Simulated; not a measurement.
# CsHO: turned molecular ions, part 2 of 4

This session takes CsHO and sets out to relax the crystal and turn its molecular ions at random and compare the relaxed cells.

DFT PBE+D3(BJ), scalar-relativistic, plane waves, PAW. Earlier steps stand in the parts before.

**4. Changing settings: ecutwfc 600 eV, mp_grid.grid [8, 8, 5]**

input.yaml reads:

```yaml
crystal:
  lattice:
    - [2.16114339, -5.69133457, 0.0]
    - [2.16114339, 5.69133457, 0.0]
    - [0.0, 0.0, 4.50427281]
  atoms:
    - { symbol: Cs, position: [0.86162892, 0.13837108, 0.73668941] }
    - { symbol: Cs, position: [0.13837108, 0.86162892, 0.23668941] }
    - { symbol: H, position: [0.53301267, 0.46698733, 0.6076027] }
    - { symbol: H, position: [0.46698733, 0.53301267, 0.1076027] }
    - { symbol: O, position: [0.59165904, 0.40834096, 0.76542289] }
    - { symbol: O, position: [0.40834096, 0.59165904, 0.26542289] }
basis:
  ecutwfc: "600 eV"
kpoints:
  mp_grid: { grid: [8, 8, 5] }
hamiltonian:
  xc: pbe
  dispersion: d3bj
scf:
  occupations: { method: gaussian, width: 0.02 }
output:
  forces: true
  eigenvalues: true
  stress: true
relax:
  adjacent_minimum: "off"
  f_tol: 0.02
  max_steps: 70
  cell: { stress_tol: 0.1 }
```

Started as:

```
dft run input.yaml --threads 2 --pin off --max-ram 5120MiB --backend cpu --events-out ev --progress --plain --runs-dir out
```

The program printed:

```text
Warning: RAYON_NUM_THREADS=2 ignored (pool sized by the plan → 2); use --threads N
Engine: dft, aarch64-unknown-linux-gnu
Pseudopotentials: kind: paw
Pseudopotential: Cs, paw, valence charge 9, recommended cutoff 420 eV (normal), Cs.paw
Pseudopotential: H, paw, valence charge 1, recommended cutoff 420 eV (normal), H.paw
Pseudopotential: O, paw, valence charge 6, recommended cutoff 420 eV (normal), O.paw
Functional definition: PBE
  parameter kappa = 0.804
  parameter beta = 0.06672455060314922
  exchange = pbe_x(kappa = kappa, mu = beta*pi^2/3)
  correlation = pbe_c(beta = beta)
Crystal: 6 atoms, lattice volume = 110.803 Å³
Basis set: ecut = 600 eV, 3687 PW (Γ), exchange–correlation on 100×100×72 points (8 copies of the dense FFT grid, shifted against one another)
Bands: 22, of which v1, the nominal top of the filled ones, is band 16 counted from 1 (15 counted from 0)
Symmetry: 4 space group operations
Space group: Cmc21 (ITA 36), of the structure as read, at distance tolerance 4.8e-5 Å
k-points: 63 of 320 (time reversal used)
Non-local potential: Cs, projectors of the file, l = 0: 3, l = 1: 2, l = 2: 2, l = 3: 2
Non-local potential: H, projectors of the file, l = 0: 2, l = 1: 1
Non-local potential: O, projectors of the file, l = 0: 2, l = 1: 2, l = 2: 1
PAW form: soft (Blöchl's): semilocal exchange-correlation on the pseudo side does not see the compensation charge
PAW one-centre angular grid: Cs, 194 points (default); XC on 64 Gauss nodes
PAW one-centre angular grid: H, 110 points (default); XC on 64 Gauss nodes
PAW one-centre angular grid: O, 110 points (default); XC on 64 Gauss nodes
Initial density: superposition of atomic densities (neutral atoms: chi_scale 0, normalization atom), corrected by the library's trained network
Initial wavefunctions: pseudopotential atomic-orbital guess
Functional: x = pbe(κ = 0.804, μ = 0.2195149727645171), c = pbe(β = 0.06672455060314922)
SCF iter   1: F=—  HF=-12511.623657 eV  |F-HF|=—  |Δ(HF+E_count)|=         —  Δρ=2.35e-3  dr2=4.67e-3  ethr=1.77e-3  ⟨swp⟩=7.4  Hψ=8225  notcnv=0
preconditioner: auto → Resta (q_TF=auto, 2.218 Å⁻¹)  ε∞=3.3  [insulator: Δε(μ)=3.917 eV  Ē_g=12.364 eV  σ=0.020 eV  W_gap=1.00  n_scr=26 (ndim 8)  ℏωp=18.7 eV  f_vac=0.020  D(μ)=0.00/eV (n_scr^D=0)  ε∞_Penn≈3.3]
SCF iter   2: F=—  HF=-12511.622405 eV  |F-HF|=—  |Δ(HF+E_count)|=   1.25e-3  Δρ=1.16e-3  dr2=9.98e-4  ethr=1.46e-5  ⟨swp⟩=2.3  Hψ=3160  notcnv=0  defer=93
SCF iter   3: F=—  HF=-12511.622013 eV  |F-HF|=—  |Δ(HF+E_count)|=   3.92e-4  Δρ=4.72e-4  dr2=1.62e-4  ethr=3.12e-6  ⟨swp⟩=2.0  Hψ=2011  notcnv=0  defer=93
SCF iter   4: F=—  HF=-12511.622001 eV  |F-HF|=—  |Δ(HF+E_count)|=   1.24e-5  Δρ=9.24e-5  dr2=7.30e-6  ethr=5.08e-7  ⟨swp⟩=2.0  Hψ=2270  notcnv=0  defer=93
SCF iter   5: F=—  HF=-12511.622034 eV  |F-HF|=—  |Δ(HF+E_count)|=   3.34e-5  Δρ=2.32e-5  dr2=8.52e-7  ethr=2.28e-8  ⟨swp⟩=2.0  Hψ=2088  notcnv=0  defer=93
SCF iter   6: F=-12511.622035 eV  HF=-12511.622035 eV  |F-HF|=6.26e-8  |Δ(HF+E_count)|=   1.36e-6  Δρ=6.23e-6  dr2=4.10e-8  ethr=3.13e-10  ⟨swp⟩=9.6  Hψ=7732  notcnv=0
SCF 1 converged in 6 iterations: F = -12511.622035 eV  dr2 = 4.10e-8
relax step   1: F+E_penalty+E_count = -12511.62203537 eV  Δ(F+E_penalty+E_count) = +0.000e0 eV  max|allowed force component| = 2.354e-1 eV/Å  Δτ_max = 0.0000 Å  P = +0.354 GPa  Ω = 110.803 Å³  (6 SCF iters, dr2 threshold 1.00e-7 eV, accepted)
Crystal: 6 atoms, lattice volume = 111.071 Å³
Basis set: ecut = 600 eV, 3711 PW (Γ), exchange–correlation on 100×100×72 points (8 copies of the dense FFT grid, shifted against one another)
Initial density: handed on by an earlier stage of this run
Initial wavefunctions: those handed on with the density
iter 1 solved again at ethr=1.48e-5 eV; its pass at ethr=3.10e-3 eV (dr2=4.75e-3 eV) is discarded
SCF iter   1: F=—  HF=-12511.626160 eV  |F-HF|=—  |Δ(HF+E_count)|=         —  Δρ=4.54e-3  dr2=4.99e-3  ethr=1.48e-5  ⟨swp⟩=2.1  Hψ=9007  notcnv=0
preconditioner: auto → Resta (q_TF=auto, 2.217 Å⁻¹)  ε∞=3.3  [insulator: Δε(μ)=3.855 eV  Ē_g=12.327 eV  σ=0.020 eV  W_gap=1.00  n_scr=26 (ndim 8)  ℏωp=18.6 eV  f_vac=0.019  D(μ)=0.00/eV (n_scr^D=0)  ε∞_Penn≈3.3]
SCF iter   2: F=—  HF=-12511.626295 eV  |F-HF|=—  |Δ(HF+E_count)|=   1.35e-4  Δρ=2.29e-3  dr2=1.31e-3  ethr=1.48e-5  ⟨swp⟩=2.4  Hψ=1897  notcnv=0
SCF iter   3: F=—  HF=-12511.626606 eV  |F-HF|=—  |Δ(HF+E_count)|=   3.11e-4  Δρ=8.12e-4  dr2=4.89e-4  ethr=4.09e-6  ⟨swp⟩=2.0  Hψ=2323  notcnv=0
SCF iter   4: F=—  HF=-12511.626541 eV  |F-HF|=—  |Δ(HF+E_count)|=   6.46e-5  Δρ=1.11e-4  dr2=7.74e-6  ethr=1.53e-6  ⟨swp⟩=2.0  Hψ=2134  notcnv=0
SCF iter   5: F=-12511.626545 eV  HF=-12511.626545 eV  |F-HF|=1.14e-7  |Δ(HF+E_count)|=   4.38e-6  Δρ=2.01e-5  dr2=4.14e-7  ethr=1.87e-9  ⟨swp⟩=6.0  Hψ=8197  notcnv=0
SCF 2 converged in 5 iterations: F = -12511.626545 eV  dr2 = 4.14e-7
relax step   2: F+E_penalty+E_count = -12511.62654549 eV  Δ(F+E_penalty+E_count) = -4.510e-3 eV  max|allowed force component| = 5.756e-2 eV/Å  Δτ_max = 0.0264 Å  P = +0.187 GPa  Ω = 111.071 Å³  energy of the carried Pulay correction = -2.337e-5 eV  (5 SCF iters, dr2 threshold 6.00e-7 eV, accepted)
Crystal: 6 atoms, lattice volume = 111.798 Å³
Basis set: ecut = 600 eV, 3735 PW (Γ), exchange–correlation on 100×100×72 points (8 copies of the dense FFT grid, shifted against one another)
iter 1 solved again at ethr=3.41e-6 eV; its pass at ethr=3.10e-3 eV (dr2=1.09e-3 eV) is discarded
SCF iter   1: F=—  HF=-12511.627208 eV  |F-HF|=—  |Δ(HF+E_count)|=         —  Δρ=1.38e-3  dr2=9.42e-4  ethr=3.41e-6  ⟨swp⟩=3.0  Hψ=8900  notcnv=0
preconditioner: auto → Resta (q_TF=auto, 2.215 Å⁻¹)  ε∞=3.3  [insulator: Δε(μ)=3.821 eV  Ē_g=12.301 eV  σ=0.020 eV  W_gap=1.00  n_scr=26 (ndim 8)  ℏωp=18.6 eV  f_vac=0.020  D(μ)=0.00/eV (n_scr^D=0)  ε∞_Penn≈3.3]
SCF iter   2: F=—  HF=-12511.627204 eV  |F-HF|=—  |Δ(HF+E_count)|=   4.58e-6  Δρ=7.11e-4  dr2=2.30e-4  ethr=2.94e-6  ⟨swp⟩=1.4  Hψ=1653  notcnv=0
SCF iter   3: F=—  HF=-12511.627243 eV  |F-HF|=—  |Δ(HF+E_count)|=   3.97e-5  Δρ=9.36e-5  dr2=7.41e-6  ethr=7.18e-7  ⟨swp⟩=2.8  Hψ=2401  notcnv=0
SCF iter   4: F=—  HF=-12511.627276 eV  |F-HF|=—  |Δ(HF+E_count)|=   3.30e-5  Δρ=5.51e-5  dr2=2.70e-6  ethr=2.32e-8  ⟨swp⟩=2.0  Hψ=2270  notcnv=0
SCF iter   5: F=-12511.627276 eV  HF=-12511.627276 eV  |F-HF|=9.91e-8  |Δ(HF+E_count)|=   6.48e-8  Δρ=1.32e-5  dr2=1.55e-7  ethr=6.47e-10  ⟨swp⟩=5.5  Hψ=7886  notcnv=0
SCF 3 converged in 5 iterations: F = -12511.627276 eV  dr2 = 1.55e-7
relax step   3: F+E_penalty+E_count = -12511.62727638 eV  Δ(F+E_penalty+E_count) = -7.309e-4 eV  max|allowed force component| = 3.799e-2 eV/Å  Δτ_max = 0.0171 Å  P = -0.064 GPa  Ω = 111.798 Å³  energy of the carried Pulay correction = -8.643e-5 eV  (5 SCF iters, dr2 threshold 2.07e-7 eV, accepted)
Crystal: 6 atoms, lattice volume = 111.803 Å³
iter 1 solved again at ethr=2.14e-6 eV; its pass at ethr=3.10e-3 eV (dr2=6.85e-4 eV) is discarded
SCF iter   1: F=—  HF=-12511.627616 eV  |F-HF|=—  |Δ(HF+E_count)|=         —  Δρ=6.85e-4  dr2=7.08e-4  ethr=2.14e-6  ⟨swp⟩=3.0  Hψ=8398  notcnv=0
preconditioner: auto → Resta (q_TF=auto, 2.215 Å⁻¹)  ε∞=3.3  [insulator: Δε(μ)=3.839 eV  Ē_g=12.311 eV  σ=0.020 eV  W_gap=1.00  n_scr=26 (ndim 8)  ℏωp=18.6 eV  f_vac=0.020  D(μ)=0.00/eV (n_scr^D=0)  ε∞_Penn≈3.3]
SCF iter   2: F=—  HF=-12511.627452 eV  |F-HF|=—  |Δ(HF+E_count)|=   1.64e-4  Δρ=3.28e-4  dr2=1.29e-4  ethr=2.14e-6  ⟨swp⟩=2.4  Hψ=2116  notcnv=0
SCF iter   3: F=—  HF=-12511.627423 eV  |F-HF|=—  |Δ(HF+E_count)|=   2.97e-5  Δρ=7.23e-5  dr2=4.96e-6  ethr=4.03e-7  ⟨swp⟩=2.2  Hψ=2174  notcnv=0
SCF iter   4: F=—  HF=-12511.627451 eV  |F-HF|=—  |Δ(HF+E_count)|=   2.87e-5  Δρ=5.86e-5  dr2=3.17e-6  ethr=1.55e-8  ⟨swp⟩=2.4  Hψ=2352  notcnv=0
SCF iter   5: F=-12511.627451 eV  HF=-12511.627451 eV  |F-HF|=8.99e-8  |Δ(HF+E_count)|=   5.98e-7  Δρ=9.96e-6  dr2=6.63e-8  ethr=2.82e-10  ⟨swp⟩=6.0  Hψ=8242  notcnv=0
SCF 4 converged in 5 iterations: F = -12511.627451 eV  dr2 = 6.63e-8
relax step   4: F+E_penalty+E_count = -12511.62745075 eV  Δ(F+E_penalty+E_count) = -1.744e-4 eV  max|allowed force component| = 1.720e-2 eV/Å  Δτ_max = 0.0085 Å  P = -0.027 GPa  Ω = 111.803 Å³  energy of the carried Pulay correction = -8.692e-5 eV  (5 SCF iters, dr2 threshold 9.02e-8 eV, accepted)
Initial wavefunctions: pseudopotential atomic-orbital guess (no wavefunctions were taken with the density)
iter 1 solved again at ethr=2.88e-7 eV; its pass at ethr=3.10e-3 eV (dr2=9.23e-5 eV) is discarded
SCF iter   1: F=—  HF=-12511.627462 eV  |F-HF|=—  |Δ(HF+E_count)|=         —  Δρ=3.36e-5  dr2=9.17e-8  ethr=2.88e-7  ⟨swp⟩=3.2  Hψ=12433  notcnv=0
eigensolver tolerance schedule: the retry pair's looser diagonalisation over-reported the residual by 1006.22 of it (diagonalisation noise at 0.10 of the residual, at the tolerance the schedule requests for it); recorded, not acted on — ethr = c·dr2/N_el stays at c = 1.0e-1
preconditioner: auto → Resta (q_TF=auto, 2.215 Å⁻¹)  ε∞=3.3  [insulator: Δε(μ)=3.834 eV  Ē_g=12.308 eV  σ=0.020 eV  W_gap=1.00  n_scr=26 (ndim 8)  ℏωp=18.6 eV  f_vac=0.020  D(μ)=0.00/eV (n_scr^D=0)  ε∞_Penn≈3.3]
SCF iter   2: F=—  HF=-12511.627526 eV  |F-HF|=—  |Δ(HF+E_count)|=   6.37e-5  Δρ=1.72e-5  dr2=3.67e-8  ethr=2.86e-10  ⟨swp⟩=3.1  Hψ=2741  notcnv=0
SCF iter   3: F=—  HF=-12511.627537 eV  |F-HF|=—  |Δ(HF+E_count)|=   1.15e-5  Δρ=4.39e-6  dr2=1.64e-8  ethr=1.15e-10  ⟨swp⟩=2.0  Hψ=2297  notcnv=0
SCF iter   4: F=—  HF=-12511.627537 eV  |F-HF|=—  |Δ(HF+E_count)|=   1.22e-7  Δρ=2.15e-6  dr2=9.79e-10  ethr=5.12e-11  ⟨swp⟩=2.0  Hψ=1837  notcnv=0
SCF iter   5: F=-12511.627537 eV  HF=-12511.627537 eV  |F-HF|=2.63e-9  |Δ(HF+E_count)|=   1.79e-7  Δρ=4.74e-7  dr2=1.61e-10  ethr=1.00e-12  ⟨swp⟩=6.1  Hψ=5839  notcnv=0
SCF 5 converged in 5 iterations: F = -12511.627537 eV  dr2 = 1.61e-10
relax step   5: F+E_penalty+E_count = -12511.62753714 eV  Δ(F+E_penalty+E_count) = -8.639e-5 eV  max|allowed force component| = 1.736e-2 eV/Å  Δτ_max = 0.0000 Å  P = -0.027 GPa  Ω = 111.803 Å³  stress off target by 6.93e-2 GPa  SCF on the basis re-selected at this cell (its energy is not comparable with the rows above)  (5 SCF iters)
basis re-selected at this cell: Δ(F+E_penalty+E_count) = -8.639e-5 eV, ΔP = -0.000 GPa vs the last step (what re-selecting the basis moved, of the pressure what is left beyond the Pulay correction that the steps carried, after the strain that the cell walked since its last selection, with what the two solves' SCF thresholds leave and, on support functions, any second-order correction that the steps lacked; it is no measure of the basis error at this ecutwfc). This SCF's stress stands 6.93e-2 GPa from its target on what of the cell is left free (relax.cell.stress_tol is 1.00e-1 GPa) and its largest allowed force component is 1.74e-2 eV/Å (relax.f_tol is 2.00e-2 eV/Å): within both
SCF converged after 5 iterations
Free energy (F): -12511.627537 eV
Harris-Foulkes:  -12511.627537 eV  (|F-HF|=2.63e-9)
Internal energy: -12511.627537 eV  (E = F + TS)
E sigma→0 (E₀):  -12511.627537 eV
Fermi energy:    6.487483 eV
--- Per-component energies (eV) ---
  E_band       = -102.616903
  E_kinetic    = 664.937191
  E_local      = -1280.313527  (includes V_loc(G=0)·N_el)
  E_nonlocal   = 160.037142
  E_hartree    = 467.282069
  E_xc         = -516.807636
  E_vxc        = -467.839529  (∫ρ·V_xc dr)
  E_paw        = -10450.529576  (= ΣΔE_a)
  E_vpaw       = -114.003747  (= ΣTr[D̂ρ^β])
  E_aug_tail   = 0.001105  (compensation charges beyond the density's cutoff)
  E_ewald      = -1555.470474
  E_disp       = -0.763832  (pairwise vdW)
  E_smearing   = -0.000000  (= −TS)
  E_closure    = -0.000000  (closes the sum)
  Σ components = -12511.627537   (vs F -12511.627537, Δ=0.00e0)
--- Forces (eV/Å), atoms counted from 1 ---
  atom   1  Cs    -0.00000000     0.01557713     0.00315952
  atom   2  Cs     0.00000000    -0.01557713     0.00315952
  atom   3  H     -0.00000000    -0.01735643     0.01306939
  atom   4  H     -0.00000000     0.01735643     0.01306939
  atom   5  O      0.00000000     0.01385753    -0.01622740
  atom   6  O     -0.00000000    -0.01385753    -0.01622740
  max |Σ_I F_I| component: 3.01e-6 eV/Å
--- Stress (GPa, compression-positive) ---
       -0.005844      -0.000000      -0.000000
       -0.000000      -0.006643      -0.000000
       -0.000000      -0.000000      -0.069274
  P = ⅓ Tr σ = -0.0273 GPa (-0.273 kbar)
--- Band table (eV; the first three rows and the last of 63) ---
  k-point 0: bands = ["-15.7682", "-15.4022", "-12.1223", "-11.7303", "-3.3152", "-2.7770", "-2.3324", "-2.1386", "-1.9131", "-1.8756", "0.7711", "1.1897", "4.2420", "4.2476", "4.4412", "4.5702", "8.4047", "8.7675", "10.3196", "10.4548", "10.7090", "12.3412"]
  k-point 1: bands = ["-15.7189", "-15.4206", "-12.1021", "-11.7892", "-3.2026", "-2.7568", "-2.2807", "-2.1206", "-2.0789", "-2.0415", "0.7175", "1.0929", "4.1343", "4.2964", "4.3254", "4.3976", "9.1208", "9.1227", "10.0280", "10.7822", "11.7837", "12.0633"]
  k-point 2: bands = ["-15.6021", "-15.4868", "-12.0357", "-11.9189", "-2.8971", "-2.6729", "-2.4213", "-2.3904", "-2.1742", "-2.1109", "0.6998", "0.8589", "3.9903", "4.0923", "4.2675", "4.3180", "9.4896", "10.0972", "10.8948", "10.9978", "12.0372", "12.3100"]
  k-point 62: bands = ["-15.5406", "-15.5297", "-12.0840", "-11.9317", "-3.0334", "-3.0194", "-2.2568", "-2.0510", "-1.9151", "-1.8127", "0.4436", "0.6409", "4.0669", "4.1234", "4.1358", "4.1405", "9.8665", "9.9331", "10.6979", "11.2787", "11.5878", "12.3784"]
--- Relaxed structure (4 steps of the walk, 4 accepted, 1 SCFs on fresh bases) ---
  F+E_penalty+E_count = -12511.62753714 eV   max|allowed force component| = 1.736e-2 eV/Å   (the final SCF, on the basis selected at the relaxed cell)
  cell:  # Å, volume = 111.8032 Å³
    - [2.1883948846956454, -5.708494032777882, -7.287391912744752e-19]
    - [2.1883948846956454, 5.708494032777882, -7.28739191274492e-19]
    - [-1.518844209980461e-18, -6.654440379117966e-33, 4.4748360857217975]
  atoms:
    - { symbol: Cs, position: [0.8615553802070173, 0.13844461979298278, 0.7303499605912724] }
    - { symbol: Cs, position: [0.13844461979298278, 0.8615553802070173, 0.23034996059127238] }
    - { symbol: H, position: [0.5345037912984666, 0.4654962087015334, 0.6106137958479823] }
    - { symbol: H, position: [0.4654962087015334, 0.5345037912984666, 0.11061379584798227] }
    - { symbol: O, position: [0.5940932436561375, 0.40590675634386253, 0.7687512435607453] }
    - { symbol: O, position: [0.40590675634386253, 0.5940932436561375, 0.2687512435607453] }
```

Wall time 57 s (2 threads of Arm Neoverse V2, shared host); peak memory 0.56 GiB.

| run | ending | energy change | pressure (GPa) | gap (eV) | force (eV/Å) | cycles | time |
| --- | --- | --- | --- | --- | --- | --- | --- |
| step 3 | converged | 0 | 0.0 | 3.84 | 0.01 | - | 23 s |
| variant | converged | -3.5 meV/atom | 0.0 | 3.83 | 0.02 | - | 57 s |

Changing the cutoff and k-point mesh moves the energy by -3.5 meV/atom, and the final volume goes from 111.65 to 111.80 Å³. More than one kind of setting changed, and this run alone doesn't tell their shares apart. Cost: 57 s against 23 s.

**5. Next: one molecular ion turned at random**

The turn is drawn at random, with no contact under 1.9 Å.

The cell holds 2 Cs, 2 H, 2 O: a = 6.111 Å, b = 6.111 Å, c = 4.479 Å, α = 90.00°, β = 90.00°, γ = 138.13°.

**6. A first look at the start**

input.yaml reads:

```yaml
crystal:
  lattice:
    - [2.1835821488, -5.7073048774, 0.0]
    - [2.1835821488, 5.7073048774, 0.0]
    - [0.0, 0.0, 4.4793894941]
  atoms:
    - { symbol: Cs, position: [0.8614315583, 0.1385684417, 0.7306578808] }
    - { symbol: Cs, position: [0.1385684417, 0.8614315583, 0.2306578808] }
    - { symbol: H, position: [0.6738094136, 0.5137530946, 0.7344516278] }
    - { symbol: H, position: [0.4655374459, 0.5344625541, 0.1103116311] }
    - { symbol: O, position: [0.4545465734, 0.3578909184, 0.6446054914] }
    - { symbol: O, position: [0.4061065671, 0.5938934329, 0.2687454881] }
basis:
  ecutwfc: 420
kpoints:
  mp_grid: { grid: [4, 4, 4] }
hamiltonian:
  xc: pbe
  dispersion: d3bj
scf:
  occupations: { method: gaussian, width: 0.1 }
output:
  forces: true
  stress: true
  eigenvalues: true
```

Started as:

```
dft run input.yaml --threads 2 --pin off --max-ram 5120MiB --backend cpu --events-out ev --progress --plain --runs-dir out
```

The program printed (excerpt; [...] marks lines left out):

```text
Warning: RAYON_NUM_THREADS=2 ignored (pool sized by the plan → 2); use --threads N
[...]
Pseudopotentials: kind: paw
Pseudopotential: Cs, paw, valence charge 9, recommended cutoff 420 eV (normal), Cs.paw
Pseudopotential: H, paw, valence charge 1, recommended cutoff 420 eV (normal), H.paw
Pseudopotential: O, paw, valence charge 6, recommended cutoff 420 eV (normal), O.paw
Functional definition: PBE
[...]
Crystal: 6 atoms, lattice volume = 111.648 Å³
[...]
--- Stress (GPa, compression-positive) ---
       -1.147223       0.893528      -0.499474
        0.893528       3.167037      -3.620211
       -0.499474      -3.620211       4.045389
  P = ⅓ Tr σ = 2.0217 GPa (20.217 kbar)
--- Band table (eV; the first three rows and the last of 36) ---
  k-point 0: bands = ["-15.8919", "-15.2775", "-12.1462", "-11.1959", "-3.2789", "-2.8759", "-2.5593", "-1.9753", "-1.8622", "-1.8379", "0.8245", "1.5526", "3.8772", "4.2808", "5.0351", "5.8454", "7.7125", "8.7132", "10.3048", "10.4602", "10.8654"]
[...]
```

It took 4.1 s on 2 threads of Arm Neoverse V2, shared host; peak memory 0.37 GiB.

The probe gives pressure 2.0 GPa, largest force 2.54 eV/Å, gap on this mesh 1.73 eV. 

**7. A loose first relaxation**

input.yaml: that of step 6 with these lines changed.

```diff
@@ -15,3 +15,3 @@
 kpoints:
-  mp_grid: { grid: [4, 4, 4] }
+  mp_grid: { grid: [6, 6, 4] }
 hamiltonian:
@@ -25 +25,6 @@
   eigenvalues: true
+relax:
+  adjacent_minimum: "off"
+  f_tol: 0.052
+  max_steps: 70
+  cell: { stress_tol: 0.4 }
```

Started as:

```
dft run input.yaml --threads 2 --pin off --max-ram 5120MiB --backend cpu --events-out ev --progress --plain --runs-dir out
```

The program printed (excerpt; [...] marks lines left out):

```text
Warning: RAYON_NUM_THREADS=2 ignored (pool sized by the plan → 2); use --threads N
[...]
Pseudopotentials: kind: paw
Pseudopotential: Cs, paw, valence charge 9, recommended cutoff 420 eV (normal), Cs.paw
Pseudopotential: H, paw, valence charge 1, recommended cutoff 420 eV (normal), H.paw
Pseudopotential: O, paw, valence charge 6, recommended cutoff 420 eV (normal), O.paw
Functional definition: PBE
[...]
Crystal: 6 atoms, lattice volume = 111.648 Å³
[...]
relax step   9: F+E_penalty+E_count = -12511.43270853 eV  Δ(F+E_penalty+E_count) = -2.240e-2 eV  max|allowed force component| = 2.508e-1 eV/Å  Δτ_max = 0.0986 Å  P = +0.313 GPa  Ω = 119.191 Å³  energy of the carried Pulay correction = -1.280e-2 eV  (9 SCF iters, accepted)
relax step  10: F+E_penalty+E_count = -12511.44549453 eV  Δ(F+E_penalty+E_count) = -1.279e-2 eV  max|allowed force component| = 5.595e-1 eV/Å  Δτ_max = 0.0974 Å  P = -0.299 GPa  Ω = 119.080 Å³  energy of the carried Pulay correction = -1.262e-2 eV  (7 SCF iters, dr2 threshold 6.00e-7 eV, accepted)
```

[end of part 2 of 4]
